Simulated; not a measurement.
# Na2Te: single points about a listed cell, part 2 of 2

A set of self-consistent runs on Na2Te under random distortions, further strains and shifts, distortions that keep the symmetry, to map its energy surface near the listed cell.

DFT PBE, scalar-relativistic, plane waves, PAW. Earlier steps stand in the parts before.

## Step 6: A distortion that keeps the symmetry

The COD entry's cell or inner coordinates are ideal or old and differ from later refinements, so a difference from it is no clean test against experiment.

What differs from the listed cell: strain xx, yy, zz, yz, xz, xy = +2.5, +2.5, +2.5, +0.0, +0.0, +0.0 %.

input.yaml

```yaml
crystal:
  lattice:
    - [0.0, 3.74904669, 3.74904669]
    - [3.74904669, 0.0, 3.74904669]
    - [3.74904669, 3.74904669, 0.0]
  atoms:
    - { symbol: Na, position: [0.25, 0.25, 0.25] }
    - { symbol: Na, position: [0.75, 0.75, 0.75] }
    - { symbol: Te, position: [0.0, 0.0, 0.0] }
basis:
  ecutwfc: 420
kpoints:
  mp_grid: { grid: [6, 6, 6] }
hamiltonian:
  xc: pbe
scf:
  occupations: { method: gaussian, width: 0.02 }
output:
  forces: true
  stress: true
  eigenvalues: true
```

What it wrote, cut to the lines that bear on the results:

```text
Warning: RAYON_NUM_THREADS=1 ignored (pool sized by the plan → 1); use --threads N
[...]
Pseudopotentials: kind: paw
Pseudopotential: Na, paw, valence charge 9, recommended cutoff 420 eV (normal), Na.paw
Pseudopotential: Te, paw, valence charge 16, recommended cutoff 420 eV (normal), Te.paw
Functional definition: PBE
[...]
Crystal: 3 atoms, lattice volume = 105.388 Å³
Basis set: ecut = 420 eV, 2085 PW (Γ), exchange–correlation on 72×72×72 points (8 copies of the dense FFT grid, shifted against one another)
Bands: 21, of which v1, the nominal top of the filled ones, is band 17 counted from 1 (16 counted from 0)
Symmetry: 48 space group operations
Space group: Fm-3m (ITA 225), of the structure as read, at distance tolerance 4.7e-5 Å
k-points: 16 of 216
[...]
SCF iter   1: F=—  HF=-9955.585239 eV  |F-HF|=—  |Δ(HF+E_count)|=         —  Δρ=5.22e-4  dr2=3.89e-4  ethr=1.77e-3  ⟨swp⟩=6.2  Hψ=1584  notcnv=0
[...]
SCF iter   6: F=-9955.583956 eV  HF=-9955.583956 eV  |F-HF|=9.24e-9  |Δ(HF+E_count)|=   5.15e-8  Δρ=3.38e-6  dr2=1.17e-8  ethr=2.94e-10  ⟨swp⟩=5.6  Hψ=1322  notcnv=0
[...]
SCF converged after 6 iterations
Free energy (F): -9955.583956 eV
[...]
E sigma→0 (E₀):  -9955.583956 eV
Fermi energy:    3.182154 eV
[...]
--- Forces (eV/Å), atoms counted from 1 ---
  atom   1  Na    -0.00000000     0.00000000     0.00000000
  atom   2  Na    -0.00000000    -0.00000000    -0.00000000
  atom   3  Te    -0.00000000     0.00000000    -0.00000000
[...]
--- Stress (GPa, compression-positive) ---
       -1.115867      -0.000000       0.000000
        0.000000      -1.115867       0.000000
       -0.000000       0.000000      -1.115867
  P = ⅓ Tr σ = -1.1159 GPa (-11.159 kbar)
--- Band table (eV; the first three rows and the last of 16) ---
  k-point 0: bands = ["-48.9683", "-48.9666", "-32.3492", "-32.3492", "-32.3492", "-32.3445", "-32.3445", "-20.8919", "-20.8919", "-20.8919", "-20.8780", "-20.8780", "-20.8780", "-6.7929", "2.2504", "2.2504", "2.2504", "4.1136", "7.8079", "7.8079", "7.8079"]
[...]
```

Wall time 0.57 s (1 thread of an x86-64 CPU, shared host); peak memory 0.41 GiB.

## Step 7: A change within the space group


Edit input.yaml of step 6 so:

```diff
@@ -2,5 +2,5 @@
   lattice:
-    - [0.0, 3.74904669, 3.74904669]
-    - [3.74904669, 0.0, 3.74904669]
-    - [3.74904669, 3.74904669, 0.0]
+    - [0.0, 3.65550063, 3.65550063]
+    - [3.65550063, 0.0, 3.65550063]
+    - [3.65550063, 3.65550063, 0.0]
   atoms:
@@ -21 +21,2 @@
   eigenvalues: true
+  populations: true
```

What it wrote, cut to the lines that bear on the results:

```text
Warning: RAYON_NUM_THREADS=1 ignored (pool sized by the plan → 1); use --threads N
[...]
[... 4 set-up lines as earlier in the session ...]
[...]
Crystal: 3 atoms, lattice volume = 97.695 Å³
Basis set: ecut = 420 eV, 1917 PW (Γ), exchange–correlation on 72×72×72 points (8 copies of the dense FFT grid, shifted against one another)
Bands: 21, of which v1, the nominal top of the filled ones, is band 17 counted from 1 (16 counted from 0)
[... 1 set-up line as earlier in the session ...]
Space group: Fm-3m (ITA 225), of the structure as read, at distance tolerance 4.6e-5 Å
k-points: 16 of 216
[...]
SCF iter   1: F=—  HF=-9955.610434 eV  |F-HF|=—  |Δ(HF+E_count)|=         —  Δρ=6.61e-4  dr2=9.78e-4  ethr=1.77e-3  ⟨swp⟩=6.2  Hψ=1586  notcnv=0
[...]
SCF iter   6: F=-9955.608864 eV  HF=-9955.608864 eV  |F-HF|=4.30e-9  |Δ(HF+E_count)|=   9.84e-8  Δρ=1.38e-6  dr2=2.36e-9  ethr=2.77e-10  ⟨swp⟩=2.8  Hψ=1274  notcnv=0
[...]
SCF converged after 6 iterations
Free energy (F): -9955.608864 eV
[...]
E sigma→0 (E₀):  -9955.608864 eV
Fermi energy:    3.775912 eV
[...]
--- Forces (eV/Å), atoms counted from 1 ---
  atom   1  Na     0.00000000    -0.00000000     0.00000000
  atom   2  Na     0.00000000    -0.00000000     0.00000000
  atom   3  Te    -0.00000000    -0.00000000    -0.00000000
[...]
--- Stress (GPa, compression-positive) ---
        0.165479       0.000000       0.000000
       -0.000000       0.165479       0.000000
        0.000000       0.000000       0.165479
  P = ⅓ Tr σ = 0.1655 GPa (1.655 kbar)
--- Band table (eV; the first three rows and the last of 16) ---
[... band rows left out ...]
[...]
--- Löwdin populations: 3 sites ---
  site symbol       q [e]
     0     Na      8.4198
     1     Na      8.4198
     2     Te     17.0863
  spilling = 0.002181 (of n_electrons = 34.000000)
```

It took 0.67 s on 1 thread of an x86-64 CPU, shared host; peak memory 0.39 GiB.

By site:

| atom | Löwdin electrons |
| --- | --- |
| Na1 | 8.42 |
| Na2 | 8.42 |
| Te3 | 17.09 |

## Step 8: A change within the space group

What differs from the listed cell: strain xx, yy, zz, yz, xz, xy = -3.5, -3.5, -3.5, +0.0, +0.0, +0.0 %.

Edit input.yaml of step 7 so:

```diff
@@ -2,5 +2,5 @@
   lattice:
-    - [0.0, 3.65550063, 3.65550063]
-    - [3.65550063, 0.0, 3.65550063]
-    - [3.65550063, 3.65550063, 0.0]
+    - [0.0, 3.52724964, 3.52724964]
+    - [3.52724964, 0.0, 3.52724964]
+    - [3.52724964, 3.52724964, 0.0]
   atoms:
```

What it wrote, cut to the lines that bear on the results:

```text
Warning: RAYON_NUM_THREADS=1 ignored (pool sized by the plan → 1); use --threads N
[...]
[... 4 set-up lines as earlier in the session ...]
[...]
Crystal: 3 atoms, lattice volume = 87.768 Å³
Basis set: ecut = 420 eV, 1687 PW (Γ), exchange–correlation on 72×72×72 points (8 copies of the dense FFT grid, shifted against one another)
Bands: 21, of which v1, the nominal top of the filled ones, is band 17 counted from 1 (16 counted from 0)
[... 1 set-up line as earlier in the session ...]
Space group: Fm-3m (ITA 225), of the structure as read, at distance tolerance 4.4e-5 Å
k-points: 16 of 216
[...]
SCF iter   1: F=—  HF=-9955.525368 eV  |F-HF|=—  |Δ(HF+E_count)|=         —  Δρ=9.95e-4  dr2=2.16e-3  ethr=1.77e-3  ⟨swp⟩=6.1  Hψ=1585  notcnv=0
[...]
SCF iter   6: F=-9955.523338 eV  HF=-9955.523338 eV  |F-HF|=1.13e-9  |Δ(HF+E_count)|=   1.55e-8  Δρ=7.60e-7  dr2=7.46e-10  ethr=5.76e-11  ⟨swp⟩=2.8  Hψ=1134  notcnv=0
[...]
SCF converged after 6 iterations
Free energy (F): -9955.523338 eV
[...]
E sigma→0 (E₀):  -9955.523338 eV
Fermi energy:    4.713368 eV
[...]
--- Forces (eV/Å), atoms counted from 1 ---
  atom   1  Na     0.00000000    -0.00000000     0.00000000
  atom   2  Na     0.00000000    -0.00000000     0.00000000
  atom   3  Te    -0.00000000     0.00000000    -0.00000000
[...]
--- Stress (GPa, compression-positive) ---
        2.834911       0.000000       0.000000
       -0.000000       2.834911       0.000000
        0.000000       0.000000       2.834911
  P = ⅓ Tr σ = 2.8349 GPa (28.349 kbar)
--- Band table (eV; the first three rows and the last of 16) ---
[... band rows left out ...]
[...]
--- Löwdin populations: 3 sites ---
  site symbol       q [e]
     0     Na      8.4167
     1     Na      8.4167
     2     Te     17.0952
  spilling = 0.002097 (of n_electrons = 34.000000)
```

Run time: 0.64 s. Hardware: 1 thread of an x86-64 CPU, shared host; peak memory 0.38 GiB.

Per atom:

| atom | Löwdin electrons |
| --- | --- |
| Na1 | 8.42 |
| Na2 | 8.42 |
| Te3 | 17.10 |

## Step 9: A change within a subgroup

What differs from the listed cell: strain xx, yy, zz, yz, xz, xy = +2.4, +2.4, +2.4, -6.0, +6.0, +6.0 %; atoms moved by 0.06 Å root mean square, at most 0.07 Å.

input.yaml

```yaml
crystal:
  lattice:
    - [0.43884, 3.52655481, 3.52655481]
    - [3.96539481, 0.0, 3.96539481]
    - [3.96539481, 3.96539481, 0.0]
  atoms:
    - { symbol: Na, position: [0.2674021357, 0.2441992881, 0.2441992881] }
    - { symbol: Na, position: [0.7325978643, 0.7558007119, 0.7558007119] }
    - { symbol: Te, position: [0.0, 0.0, 0.0] }
basis:
  ecutwfc: 420
kpoints:
  mp_grid: { grid: [6, 6, 6] }
hamiltonian:
  xc: pbe
scf:
  occupations: { method: gaussian, width: 0.02 }
output:
  forces: true
  stress: true
  eigenvalues: true
```

What it wrote, cut to the lines that bear on the results:

```text
Warning: RAYON_NUM_THREADS=1 ignored (pool sized by the plan → 1); use --threads N
[...]
[... 4 set-up lines as earlier in the session ...]
[...]
Crystal: 3 atoms, lattice volume = 104.005 Å³
Basis set: ecut = 420 eV, 2059 PW (Γ), exchange–correlation on 72×80×80 points (8 copies of the dense FFT grid, shifted against one another)
Bands: 21, of which v1, the nominal top of the filled ones, is band 17 counted from 1 (16 counted from 0)
Symmetry: 12 space group operations
Space group: R-3m (ITA 166), of the structure as read, at distance tolerance 4.7e-5 Å
k-points: 32 of 216
[...]
SCF iter   1: F=—  HF=-9955.301150 eV  |F-HF|=—  |Δ(HF+E_count)|=         —  Δρ=7.07e-4  dr2=9.82e-4  ethr=1.77e-3  ⟨swp⟩=6.3  Hψ=3236  notcnv=0
[...]
SCF iter   6: F=-9955.299666 eV  HF=-9955.299666 eV  |F-HF|=1.45e-8  |Δ(HF+E_count)|=   6.49e-7  Δρ=3.98e-6  dr2=3.70e-8  ethr=2.94e-10  ⟨swp⟩=7.0  Hψ=3005  notcnv=0
[...]
SCF converged after 6 iterations
Free energy (F): -9955.299666 eV
[...]
E sigma→0 (E₀):  -9955.299666 eV
Fermi energy:    3.290601 eV
[...]
--- Forces (eV/Å), atoms counted from 1 ---
  atom   1  Na     0.40981955    -0.40981955    -0.40981955
  atom   2  Na    -0.40981955     0.40981955     0.40981955
  atom   3  Te     0.00000000     0.00000000    -0.00000000
[...]
--- Stress (GPa, compression-positive) ---
        0.528542      -2.572361      -2.572361
       -2.572361       0.528542       2.572361
       -2.572361       2.572361       0.528542
  P = ⅓ Tr σ = 0.5285 GPa (5.285 kbar)
--- Band table (eV; the first three rows and the last of 32) ---
  k-point 0: bands = ["-48.8302", "-48.8284", "-32.2246", "-32.2246", "-32.2239", "-32.2138", "-32.2138", "-20.7570", "-20.7568", "-20.7568", "-20.7488", "-20.7404", "-20.7404", "-6.7407", "2.3056", "2.3056", "2.4124", "4.1688", "7.4631", "7.4631", "9.4097"]
[...]
```

It took 0.97 s on 1 thread of an x86-64 CPU, shared host; peak memory 0.44 GiB.

Sizes of the forces (eV/Å): Na1 0.71, Na2 0.71, Te3 0.00.

## Step 10: All points side by side

The summary covers parts 1 to 2.

```
step                                  case  energy (meV/atom)  pressure (GPa)  largest force (eV/Å)  gap on the mesh (eV)
   2       a change within the space group               +0.0             1.8                  0.00                  2.24
   3    a random distortion, cell strained               +3.6             0.7                  0.28                  1.98
   4       a change within the space group              +16.9            -1.9                  0.00                  1.72
   5            a change within a subgroup               -7.3            -0.2                  0.00                  1.93
   6  a distortion that keeps the symmetry               -4.1            -1.1                  0.00                  1.86
   7       a change within the space group              -12.4             0.2                  0.00                  2.05
   8       a change within the space group              +16.2             2.8                  0.00                  2.35
   9            a change within a subgroup              +90.7             0.5                  0.71                  1.76
```

Energies are counted from step 2, with the smearing taken to zero. 

**Reading.** Among the distorted cells of the listed formula and level the largest force, 0.71 eV/Å, comes in step 9, shared by 2 atoms. The pressure is 2.8 GPa in the smallest cell and -1.9 GPa in the largest; between them shape and moved atoms count too. Among the distorted cells of the listed formula and level the gap runs from 1.72 eV to 2.35 eV. Spin-orbit coupling is left out, which matters for the bands of Te.

These are semilocal Kohn-Sham gaps, which aren't the measured quantity. Such gaps usually fall short of the measured ones; spin-orbit coupling, left out here, narrows gaps with Te, so the two errors partly cancel.
